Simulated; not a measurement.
# Ba: a listed cell, distorted in several ways

A set of self-consistent runs on Ba under random distortions, further strains and shifts, swapped elements, distortions that keep the symmetry, to map its energy surface near the listed cell.

Computed with an electronic-structure code (DFT PBE, scalar-relativistic, plane waves, PAW, unless a step's input says otherwise).

1 further run of the same task is left out (set aside as unsound or not needed).

### 1 Starting point

Symmetry: Im-3m, No. 229, cubic system. Conventional cell: a = 5.000 Å, b = 5.000 Å, c = 5.000 Å, α = 90.00°, β = 90.00°, γ = 90.00°. Ba (site symmetry m-3m) is surrounded by 8 Ba at 4.33 Å.

Coordinates:

```cif
data_structure
_symmetry_space_group_name_H-M 'Im-3m'
_symmetry_Int_Tables_number 229
_cell_length_a 5.0000
_cell_length_b 5.0000
_cell_length_c 5.0000
_cell_angle_alpha 90.000
_cell_angle_beta 90.000
_cell_angle_gamma 90.000
_cell_volume 125.00
loop_
_atom_site_label
_atom_site_type_symbol
_atom_site_symmetry_multiplicity
_atom_site_Wyckoff_symbol
_atom_site_fract_x
_atom_site_fract_y
_atom_site_fract_z
_atom_site_occupancy
Ba1 Ba 2 a 0.00000 0.00000 0.00000 1
```

The structure comes from the Crystallography Open Database.

### 2 A change within the space group

The change: strain xx, yy, zz, yz, xz, xy = -1.6, -1.6, -1.6, +0.0, +0.0, +0.0 %.

The input, input.yaml:

```yaml
crystal:
  lattice:
    - [-2.4604, 2.4604, 2.4604]
    - [2.4604, -2.4604, 2.4604]
    - [2.4604, 2.4604, -2.4604]
  atoms:
    - { symbol: Ba, position: [0.0, 0.0, 0.0] }
basis:
  ecutwfc: 420
kpoints:
  mp_grid: { grid: [12, 12, 12] }
hamiltonian:
  xc: pbe
scf:
  occupations: { method: gaussian, width: 0.1 }
output:
  forces: true
  stress: true
  eigenvalues: true
```

Started as:

```
dft run input.yaml --threads 1 --pin off --max-ram 1331MiB --backend cpu --events-out ev --progress --plain --runs-dir out
```

The log of the run (excerpt; [...] marks lines left out):

```text
Warning: RAYON_NUM_THREADS=1 ignored (pool sized by the plan → 1); use --threads N
[...]
Pseudopotentials: kind: paw
Pseudopotential: Ba, paw, valence charge 10, recommended cutoff 420 eV (normal), Ba.paw
Functional definition: PBE
[...]
Crystal: 1 atoms, lattice volume = 59.577 Å³
Basis set: ecut = 420 eV, 1157 PW (Γ), exchange–correlation on 60×60×60 points (8 copies of the dense FFT grid, shifted against one another)
Bands: 9, of which v1, the nominal top of the filled ones, is band 5 counted from 1 (4 counted from 0)
Symmetry: 48 space group operations
Space group: Im-3m (ITA 229), of the structure as read, at distance tolerance 3.9e-5 Å
k-points: 72 of 1728
[...]
SCF iter   1: F=—  HF=-5949.536850 eV  |F-HF|=—  |Δ(HF+E_count)|=         —  Δρ=1.10e-3  dr2=1.06e-3  ethr=1.77e-3  ⟨swp⟩=7.6  Hψ=6397  notcnv=0
[...]
SCF iter   6: F=-5949.536999 eV  HF=-5949.536999 eV  |F-HF|=2.66e-10  |Δ(HF+E_count)|=   3.35e-9  Δρ=2.23e-6  dr2=4.09e-9  ethr=1.00e-9  ⟨swp⟩=5.5  Hψ=3624  notcnv=0
[...]
SCF converged after 6 iterations
Free energy (F): -5949.536999 eV
[...]
E sigma→0 (E₀):  -5949.533775 eV
Entropy (-TS):   -0.006448 eV (-6.448 meV/atom)
Fermi energy:    6.259993 eV
[...]
--- Forces (eV/Å), atoms counted from 1 ---
  atom   1  Ba     0.00000000    -0.00000000    -0.00000000
[...]
--- Stress (GPa, compression-positive) ---
        0.550916       0.000000       0.000000
        0.000000       0.550916       0.000000
        0.000000       0.000000       0.550916
  P = ⅓ Tr σ = 0.5509 GPa (5.509 kbar)
--- Band table (eV; the first three rows and the last of 72) ---
  k-point 0: bands = ["-22.5101", "-7.4269", "-7.4269", "-7.4269", "3.4999", "8.1658", "8.1658", "8.1658", "9.6409"]
[...]
```

Wall time 5 s (1 thread of an x86-64 CPU, shared host); peak memory 0.36 GiB.

### 3 A random distortion, cell strained

The change: strain xx, yy, zz, yz, xz, xy = -6.5, -3.3, -0.7, +1.8, -1.9, +0.9 %.

The input, input.yaml:

```yaml
crystal:
  lattice:
    - [-2.363925, 2.442, 2.576225]
    - [2.266425, -2.34985, 2.386575]
    - [2.407875, 2.3938, -2.484075]
  atoms:
    - { symbol: Ba, position: [0.0, 0.0, 0.0] }
basis:
  ecutwfc: 420
kpoints:
  mp_grid: { grid: [10, 12, 12] }
hamiltonian:
  xc: pbe
scf:
  occupations: { method: gaussian, width: 0.1 }
output:
  forces: true
  stress: true
  eigenvalues: true
```

Started as:

```
dft run input.yaml --threads 1 --pin off --max-ram 1331MiB --backend cpu --events-out ev --progress --plain --runs-dir out
```

The log of the run (excerpt; [...] marks lines left out):

```text
Warning: RAYON_NUM_THREADS=1 ignored (pool sized by the plan → 1); use --threads N
[...]
[... 3 set-up lines as earlier in the session ...]
[...]
Crystal: 1 atoms, lattice volume = 56.041 Å³
Basis set: ecut = 420 eV, 1087 PW (Γ), exchange–correlation on 60×60×60 points (8 copies of the dense FFT grid, shifted against one another)
Bands: 9, of which v1, the nominal top of the filled ones, is band 5 counted from 1 (4 counted from 0)
Symmetry: 2 space group operations
Space group: P-1 (ITA 2), of the structure as read, at distance tolerance 3.8e-5 Å
k-points: 724 of 1440
[...]
SCF iter   1: F=—  HF=-5949.507772 eV  |F-HF|=—  |Δ(HF+E_count)|=         —  Δρ=1.28e-3  dr2=1.22e-3  ethr=1.77e-3  ⟨swp⟩=7.7  Hψ=65245  notcnv=0
[...]
SCF iter   6: F=-5949.508163 eV  HF=-5949.508163 eV  |F-HF|=1.32e-9  |Δ(HF+E_count)|=   1.78e-8  Δρ=3.07e-6  dr2=8.21e-9  ethr=1.00e-9  ⟨swp⟩=5.7  Hψ=37854  notcnv=0
[...]
SCF converged after 6 iterations
Free energy (F): -5949.508163 eV
[...]
E sigma→0 (E₀):  -5949.505551 eV
Entropy (-TS):   -0.005223 eV (-5.223 meV/atom)
Fermi energy:    6.750325 eV
[...]
--- Forces (eV/Å), atoms counted from 1 ---
  atom   1  Ba     0.00000000     0.00000000     0.00000000
[...]
--- Stress (GPa, compression-positive) ---
        1.459265      -0.256428       0.512071
       -0.256428       1.240159      -0.526278
        0.512071      -0.526278       1.078637
  P = ⅓ Tr σ = 1.2594 GPa (12.594 kbar)
--- Band table (eV; the first three rows and the last of 724) ---
  k-point 0: bands = ["-21.9260", "-6.8182", "-6.8032", "-6.7557", "3.9827", "8.4138", "8.7088", "9.0306", "10.0843"]
[...]
```

It took 42 s on 1 thread of an x86-64 CPU, shared host; peak memory 0.66 GiB.

### 4 A change within the space group

The change: strain xx, yy, zz, yz, xz, xy = -2.8, -2.8, -2.8, +0.0, +0.0, +0.0 %.

The input, input.yaml:

```yaml
crystal:
  lattice:
    - [-2.42905, 2.42905, 2.42905]
    - [2.42905, -2.42905, 2.42905]
    - [2.42905, 2.42905, -2.42905]
  atoms:
    - { symbol: Ba, position: [0.0, 0.0, 0.0] }
basis:
  ecutwfc: 420
kpoints:
  mp_grid: { grid: [12, 12, 12] }
hamiltonian:
  xc: pbe
scf:
  occupations: { method: gaussian, width: 0.1 }
output:
  forces: true
  stress: true
  eigenvalues: true
  populations: true
```

Started as:

```
dft run input.yaml --threads 1 --pin off --max-ram 1331MiB --backend cpu --events-out ev --progress --plain --runs-dir out
```

The log of the run (excerpt; [...] marks lines left out):

```text
Warning: RAYON_NUM_THREADS=1 ignored (pool sized by the plan → 1); use --threads N
[...]
[... 3 set-up lines as earlier in the session ...]
[...]
Crystal: 1 atoms, lattice volume = 57.328 Å³
Basis set: ecut = 420 eV, 1061 PW (Γ), exchange–correlation on 60×60×60 points (8 copies of the dense FFT grid, shifted against one another)
Bands: 9, of which v1, the nominal top of the filled ones, is band 5 counted from 1 (4 counted from 0)
[... 2 set-up lines as earlier in the session ...]
k-points: 72 of 1728
[...]
SCF iter   1: F=—  HF=-5949.526224 eV  |F-HF|=—  |Δ(HF+E_count)|=         —  Δρ=1.17e-3  dr2=1.11e-3  ethr=1.77e-3  ⟨swp⟩=7.6  Hψ=6388  notcnv=0
[...]
SCF iter   6: F=-5949.526502 eV  HF=-5949.526502 eV  |F-HF|=6.68e-10  |Δ(HF+E_count)|=   4.01e-9  Δρ=2.63e-6  dr2=5.53e-9  ethr=1.00e-9  ⟨swp⟩=5.7  Hψ=3633  notcnv=0
[...]
SCF converged after 6 iterations
Free energy (F): -5949.526502 eV
[...]
E sigma→0 (E₀):  -5949.523459 eV
Entropy (-TS):   -0.006086 eV (-6.086 meV/atom)
Fermi energy:    6.568793 eV
[...]
--- Forces (eV/Å), atoms counted from 1 ---
  atom   1  Ba     0.00000000    -0.00000000     0.00000000
[...]
--- Stress (GPa, compression-positive) ---
        0.955352       0.000000      -0.000000
       -0.000000       0.955352       0.000000
        0.000000       0.000000       0.955352
  P = ⅓ Tr σ = 0.9554 GPa (9.554 kbar)
--- Band table (eV; the first three rows and the last of 72) ---
  k-point 0: bands = ["-22.1405", "-7.0290", "-7.0290", "-7.0290", "3.7976", "8.5184", "8.5184", "8.5184", "10.0472"]
[...]
--- Löwdin populations: 1 site ---
  site symbol       q [e]
     0     Ba      9.3559
  spilling = 0.064409 (of n_electrons = 10.000000)
```

Wall time 5.6 s (1 thread of an x86-64 CPU, shared host); peak memory 0.35 GiB.

By site:

| atom | Löwdin electrons |
| --- | --- |
| Ba1 | 9.36 |

The Löwdin counts miss 0.64 of the 10 electrons, which the atomic orbitals do not span, so they are no charges.

### 5 A change within the space group

Against the listed cell: strain xx, yy, zz, yz, xz, xy = +4.9, +4.9, +4.9, +0.0, +0.0, +0.0 %.

The input, input.yaml:

```yaml
crystal:
  lattice:
    - [-2.62195, 2.62195, 2.62195]
    - [2.62195, -2.62195, 2.62195]
    - [2.62195, 2.62195, -2.62195]
  atoms:
    - { symbol: Ba, position: [0.0, 0.0, 0.0] }
basis:
  ecutwfc: 420
kpoints:
  mp_grid: { grid: [12, 12, 12] }
hamiltonian:
  xc: pbe
scf:
  occupations: { method: gaussian, width: 0.1 }
output:
  forces: true
  stress: true
  eigenvalues: true
```

Started as:

```
dft run input.yaml --threads 1 --pin off --max-ram 1331MiB --backend cpu --events-out ev --progress --plain --runs-dir out
```

The log of the run (excerpt; [...] marks lines left out):

```text
Warning: RAYON_NUM_THREADS=1 ignored (pool sized by the plan → 1); use --threads N
[...]
[... 3 set-up lines as earlier in the session ...]
[...]
Crystal: 1 atoms, lattice volume = 72.100 Å³
Basis set: ecut = 420 eV, 1433 PW (Γ), exchange–correlation on 64×64×64 points (8 copies of the dense FFT grid, shifted against one another)
Bands: 9, of which v1, the nominal top of the filled ones, is band 5 counted from 1 (4 counted from 0)
[... 1 set-up line as earlier in the session ...]
Space group: Im-3m (ITA 229), of the structure as read, at distance tolerance 4.2e-5 Å
k-points: 72 of 1728
[...]
SCF iter   1: F=—  HF=-5949.515058 eV  |F-HF|=—  |Δ(HF+E_count)|=         —  Δρ=7.68e-4  dr2=5.62e-4  ethr=1.77e-3  ⟨swp⟩=7.6  Hψ=6325  notcnv=0
[...]
SCF iter   6: F=-5949.515237 eV  HF=-5949.515237 eV  |F-HF|=9.56e-10  |Δ(HF+E_count)|=   1.59e-8  Δρ=9.88e-7  dr2=1.04e-9  ethr=1.39e-10  ⟨swp⟩=2.4  Hψ=2416  notcnv=0
[...]
SCF converged after 6 iterations
Free energy (F): -5949.515237 eV
[...]
E sigma→0 (E₀):  -5949.512142 eV
Entropy (-TS):   -0.006191 eV (-6.191 meV/atom)
Fermi energy:    4.885364 eV
[...]
--- Forces (eV/Å), atoms counted from 1 ---
  atom   1  Ba     0.00000000    -0.00000000     0.00000000
[...]
--- Stress (GPa, compression-positive) ---
       -0.933993       0.000000       0.000000
        0.000000      -0.933993       0.000000
       -0.000000      -0.000000      -0.933993
  P = ⅓ Tr σ = -0.9340 GPa (-9.340 kbar)
--- Band table (eV; the first three rows and the last of 72) ---
  k-point 0: bands = ["-24.2314", "-9.2405", "-9.2405", "-9.2405", "2.2255", "6.5648", "6.5648", "6.5648", "7.7961"]
[...]
```

Wall time 5.7 s (1 thread of an x86-64 CPU, shared host); peak memory 0.37 GiB.

### 6 Random moves and strain, cell strained

Against the listed cell: strain xx, yy, zz, yz, xz, xy = -2.1, -0.8, -0.5, +0.0, -0.7, -0.1 %.

The input, input.yaml:

```yaml
crystal:
  lattice:
    - [-2.46545, 2.483025, 2.50435]
    - [2.4324, -2.482675, 2.47095]
    - [2.46075, 2.477975, -2.504]
  atoms:
    - { symbol: Ba, position: [0.0, 0.0, 0.0] }
basis:
  ecutwfc: 420
kpoints:
  mp_grid: { grid: [10, 10, 10] }
hamiltonian:
  xc: pbe
scf:
  occupations: { method: gaussian, width: 0.1 }
output:
  forces: true
  stress: true
  eigenvalues: true
```

Started as:

```
dft run input.yaml --threads 1 --pin off --max-ram 1331MiB --backend cpu --events-out ev --progress --plain --runs-dir out
```

The log of the run (excerpt; [...] marks lines left out):

```text
Warning: RAYON_NUM_THREADS=1 ignored (pool sized by the plan → 1); use --threads N
[...]
[... 3 set-up lines as earlier in the session ...]
[...]
Crystal: 1 atoms, lattice volume = 60.385 Å³
Basis set: ecut = 420 eV, 1187 PW (Γ), exchange–correlation on 60×60×60 points (8 copies of the dense FFT grid, shifted against one another)
Bands: 9, of which v1, the nominal top of the filled ones, is band 5 counted from 1 (4 counted from 0)
[... 1 set-up line as earlier in the session ...]
Space group: P-1 (ITA 2), of the structure as read, at distance tolerance 3.9e-5 Å
k-points: 504 of 1000
[...]
SCF iter   1: F=—  HF=-5949.537767 eV  |F-HF|=—  |Δ(HF+E_count)|=         —  Δρ=1.10e-3  dr2=1.05e-3  ethr=1.77e-3  ⟨swp⟩=7.7  Hψ=45326  notcnv=0
[...]
SCF iter   6: F=-5949.537923 eV  HF=-5949.537923 eV  |F-HF|=1.11e-9  |Δ(HF+E_count)|=   1.39e-8  Δρ=1.66e-6  dr2=2.11e-9  ethr=6.03e-10  ⟨swp⟩=3.1  Hψ=18663  notcnv=0
[...]
SCF converged after 6 iterations
Free energy (F): -5949.537923 eV
[...]
E sigma→0 (E₀):  -5949.534267 eV
Entropy (-TS):   -0.007312 eV (-7.312 meV/atom)
Fermi energy:    6.137553 eV
[...]
--- Forces (eV/Å), atoms counted from 1 ---
  atom   1  Ba     0.00000000     0.00000000     0.00000000
[...]
--- Stress (GPa, compression-positive) ---
        0.489875       0.020302       0.144236
        0.020302       0.419744      -0.000844
        0.144236      -0.000844       0.403565
  P = ⅓ Tr σ = 0.4377 GPa (4.377 kbar)
--- Band table (eV; the first three rows and the last of 504) ---
  k-point 0: bands = ["-22.6374", "-7.5683", "-7.5632", "-7.5579", "3.3991", "7.9602", "8.0654", "8.1073", "9.4311"]
[...]
```

It took 32 s on 1 thread of an x86-64 CPU, shared host; peak memory 0.58 GiB.

[end of part 1 of 2]
